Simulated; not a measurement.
Molecular dynamics of Li7Ca8H24, charge -1

Input file:

```yaml
crystal:
  lattice:
    - [-5.263243, -3.038735, 4.18386]
    - [5.263243, -3.038735, 4.18386]
    - [0.0, 6.07747, 4.18386]
  atoms:
    - { symbol: Li, position: [0.00868982, 0.01027335, -0.02007498] }
    - { symbol: Li, position: [0.50460428, 0.52708228, 0.50876349] }
    - { symbol: Ca, position: [0.30457084, 0.24817757, 0.26866827] }
    - { symbol: Ca, position: [0.73837201, 0.75414716, 0.75277365] }
    - { symbol: H, position: [0.57865232, 0.47474459, 0.75404325] }
    - { symbol: H, position: [0.71845475, 0.47757398, 0.48407167] }
    - { symbol: H, position: [0.48773995, 0.74519413, 0.50709115] }
    - { symbol: H, position: [0.23459812, 0.48696212, 0.56308537] }
    - { symbol: H, position: [0.48820669, 0.27620236, 0.52910308] }
    - { symbol: H, position: [0.47632103, 0.57119538, 0.26170797] }
    - { symbol: Li, position: [0.54417239, 0.48731099, -0.00493339] }
    - { symbol: Li, position: [-0.00971122, -0.00345149, 0.49556433] }
    - { symbol: Ca, position: [0.75620753, 0.74016851, 0.25583585] }
    - { symbol: Ca, position: [0.25517228, 0.23219268, 0.72210259] }
    - { symbol: H, position: [0.09000981, 0.98717587, 0.72653047] }
    - { symbol: H, position: [0.27796478, -0.00630403, 0.4910377] }
    - { symbol: H, position: [0.95710898, 0.25066637, 0.47727278] }
    - { symbol: H, position: [0.72706536, 0.97617625, 0.52036633] }
    - { symbol: H, position: [0.00315354, 0.75099055, 0.39084964] }
    - { symbol: H, position: [0.99734632, 0.03017644, 0.27062244] }
    - { symbol: Li, position: [0.01793536, 0.50073285, -0.06919487] }
    - { symbol: Ca, position: [0.72720742, 0.19786481, 0.69278165] }
    - { symbol: Ca, position: [0.26173588, 0.7652241, 0.2404702] }
    - { symbol: H, position: [0.07645489, 0.44415605, 0.21958647] }
    - { symbol: H, position: [0.25543468, 0.49380636, 0.90886416] }
    - { symbol: H, position: [1.05127011, 0.78225595, 0.02320776] }
    - { symbol: H, position: [0.79320471, 0.51942014, 0.01494643] }
    - { symbol: H, position: [-0.07468715, 0.26214483, 0.92987027] }
    - { symbol: H, position: [0.94787573, 0.55865811, 0.69891072] }
    - { symbol: Li, position: [-0.01143759, 0.50076028, 0.50069189] }
    - { symbol: Li, position: [0.49214165, -0.02635704, -0.01882713] }
    - { symbol: Ca, position: [0.27806594, 0.73671855, 0.72523174] }
    - { symbol: Ca, position: [0.73315069, 0.22163787, 0.27829252] }
    - { symbol: H, position: [0.49729118, 1.0223163, 0.22907688] }
    - { symbol: H, position: [0.7370801, -0.02129822, 0.93511362] }
    - { symbol: H, position: [0.53116481, 0.27003785, 0.00774887] }
    - { symbol: H, position: [0.26226111, 1.0534755, 0.01504951] }
    - { symbol: H, position: [0.45389275, 0.75297642, 0.94835014] }
    - { symbol: H, position: [0.5037468, -0.01863655, 0.74793242] }
total_charge: -1
basis:
  ecutwfc: 420.0
kpoints:
  mp_grid: { grid: [2, 2, 2] }
hamiltonian:
  xc: pbesol
scf:
  occupations: { method: fermi_dirac, width: 0.05 }
  lower_state_search: "off"
  max_iter: 81
md:
  timestep: 3.0
  n_steps: 200
  ensemble: nvt_langevin
  temperature: 1440.0
  initial_velocities: maxwell_boltzmann
  seed: 857839
  friction: 0.005
```

Run as:

```bash
$ dft run input.yaml --threads 2 --pin off --max-ram 5120MiB --backend cpu --events-out ev --progress --plain --runs-dir out
```

It goes on from the last frame of an earlier run, with new velocities.

Output, in part (step lines):

```
md step     0: t =     0.00 fs  T =  1403.1 K  F+E_penalty+E_count = -16155.90666592 eV  E_kin = 7.073107 eV  (7 SCF iters)
md step     1: t =     3.00 fs  T =  1178.6 K  F+E_penalty+E_count = -16154.67815533 eV  E_kin = 5.941426 eV  (7 SCF iters)
md step     2: t =     6.00 fs  T =   978.0 K  F+E_penalty+E_count = -16153.57048812 eV  E_kin = 4.930295 eV  (8 SCF iters)
md step     3: t =     9.00 fs  T =   973.0 K  F+E_penalty+E_count = -16152.99897565 eV  E_kin = 4.904978 eV  (8 SCF iters)
md step     4: t =    12.00 fs  T =  1117.7 K  F+E_penalty+E_count = -16153.26478127 eV  E_kin = 5.634475 eV  (7 SCF iters)
md step     5: t =    15.00 fs  T =  1244.3 K  F+E_penalty+E_count = -16153.82704479 eV  E_kin = 6.272813 eV  (8 SCF iters)
md step     6: t =    18.00 fs  T =  1358.4 K  F+E_penalty+E_count = -16154.14826995 eV  E_kin = 6.848089 eV  (8 SCF iters)
md step     7: t =    21.00 fs  T =  1293.9 K  F+E_penalty+E_count = -16153.84392222 eV  E_kin = 6.522800 eV  (8 SCF iters)
[... lines left out ...]
```

The steps, from the saved trajectory:

```tsv
time (fs)	T (K)	potential energy less start (eV)
0.0	1403	0.000
18.0	1358	1.758
36.0	1192	2.290
54.0	1205	2.990
72.0	1076	3.671
90.0	1256	2.521
108.0	1394	2.566
126.0	1386	3.318
144.0	1511	2.868
162.0	1488	3.104
180.0	1484	3.803
198.0	1492	3.828
216.0	1620	3.311
234.0	1300	3.989
252.0	1490	2.860
270.0	1323	2.686
288.0	1537	3.022
306.0	1558	3.351
324.0	1198	5.018
342.0	1293	4.760
360.0	1497	3.336
378.0	1476	3.849
396.0	1667	2.803
414.0	1474	3.360
432.0	1407	4.017
450.0	1494	3.346
468.0	1405	3.713
486.0	1524	1.893
504.0	1445	2.119
522.0	1262	2.290
540.0	1304	2.888
558.0	1291	3.129
576.0	1411	2.702
594.0	1269	3.731
```

The run went to its last step. A step of 3 fs is long for free X–H stretches (periods near 10 fs) and can bias their spread and the temperature. A run of 0.6 ps of so small a system gives no equilibrium averages. Limits of this set-up: charged cell in a uniform background, uncorrected.

Mean squared displacements from the first frame to the last, about the centre of mass: Li 0.25 Å², Ca 0.22 Å², H 0.45 Å².

Last frame:

```xyz
39
Lattice="-5.2632 -3.0387 4.1839 5.2632 -3.0387 4.1839 0.0000 6.0775 4.1839" Properties=species:S:1:pos:R:3
Li 0.709 0.363 0.432
Li 0.778 0.499 6.744
Ca 0.091 0.221 3.324
Ca 0.277 0.478 9.994
H 0.692 1.654 7.840
H -0.871 -0.800 6.805
H 2.024 -0.425 7.018
H 1.873 1.463 5.505
H -0.758 1.371 5.572
H 0.612 -1.484 5.857
Li 0.404 -2.486 4.682
Li 0.457 3.297 2.274
Ca 0.496 -2.585 7.747
Ca 0.691 3.488 5.519
H 5.585 2.260 7.474
H -0.106 2.248 3.693
H -3.074 0.474 7.284
H 1.141 -1.457 9.789
H 4.285 0.207 5.071
H -4.426 -1.799 5.946
Li 2.766 -1.556 2.006
Ca -1.946 2.031 7.191
Ca 2.862 -1.415 5.117
H 2.410 0.473 3.500
H 2.057 3.696 7.561
H -0.800 -4.555 7.453
H -0.870 -3.415 5.725
H 1.888 5.333 4.714
H -2.126 0.407 9.049
Li 2.931 2.072 4.024
Li -2.212 -0.906 3.083
Ca 3.089 1.326 7.753
Ca -1.982 -1.560 5.341
H 2.943 -2.323 7.941
H -3.246 4.044 7.996
H -0.493 -1.893 3.454
H 4.168 -3.636 5.873
H 1.585 2.498 10.354
H -1.846 3.658 5.510
```

Time of the run: 23 min on 2 threads of Arm Neoverse V1, with other jobs on the host, peak memory 1 GiB.
